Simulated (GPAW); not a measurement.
The system is ZrNbB2.

```
Nb Zr B
1.0
     3.19297    0.00000    0.00000
     0.00000    1.71343    4.59196
     0.00000   -1.71343    4.59196
Nb Zr B
1 1 2
Direct
  0.50000 0.86177 0.86177
  0.00000 0.14837 0.14837
  0.00000 0.44188 0.44188
  0.50000 0.54797 0.54797
```

The cell comes from a database or a generator and needn't be the stable form of this composition.

Program: GPAW 26.7.0. Alike in all runs: no spin polarisation; cell as given; smearing fermi-dirac 0.05 eV.

Task: Order these runs on this cell by their pressure, lowest first.
A. level PBEsol; potentials or basis PAW data sets generated in the run's folder for this functional, pw; k mesh 8 × 8 × 8; cutoff (eV) 800; maxiter 150
B. level r2SCAN; potentials or basis GPAW PAW data sets (gpaw-data 1.2.1), pw; k mesh 6 × 6 × 6; cutoff (eV) 800; maxiter 150; band path GXSRAZGYX1A1TY,ZT; band points 80
C. level LDA; potentials or basis the program's PAW data sets (release 1.2.1) made for this functional, pw; k mesh 7 × 7 × 7; cutoff (eV) 600; maxiter 120; convergence default

Result: C (-11.7 GPa), A (-7.2 GPa), B (-2.1 GPa).

Caveats: the cutoff is short for stress and forces, so pressures can be off by a GPa or more (some runs); the PAW data sets were made with another functional, which shifts forces and pressure a little (some runs).

Not every run made on this cell is shown here.

Wall-clock times with 4 atoms in the input: LDA single point, 65 s on one thread of Arm Neoverse V2; PBEsol single point, 2.9 min on one thread of Arm Neoverse V2; r2SCAN band structure, 5.6 min on one thread of Intel Xeon Platinum 8375C (Ice Lake). This isn't a like-for-like benchmark. The hosts were shared with other jobs, which can slow a run.
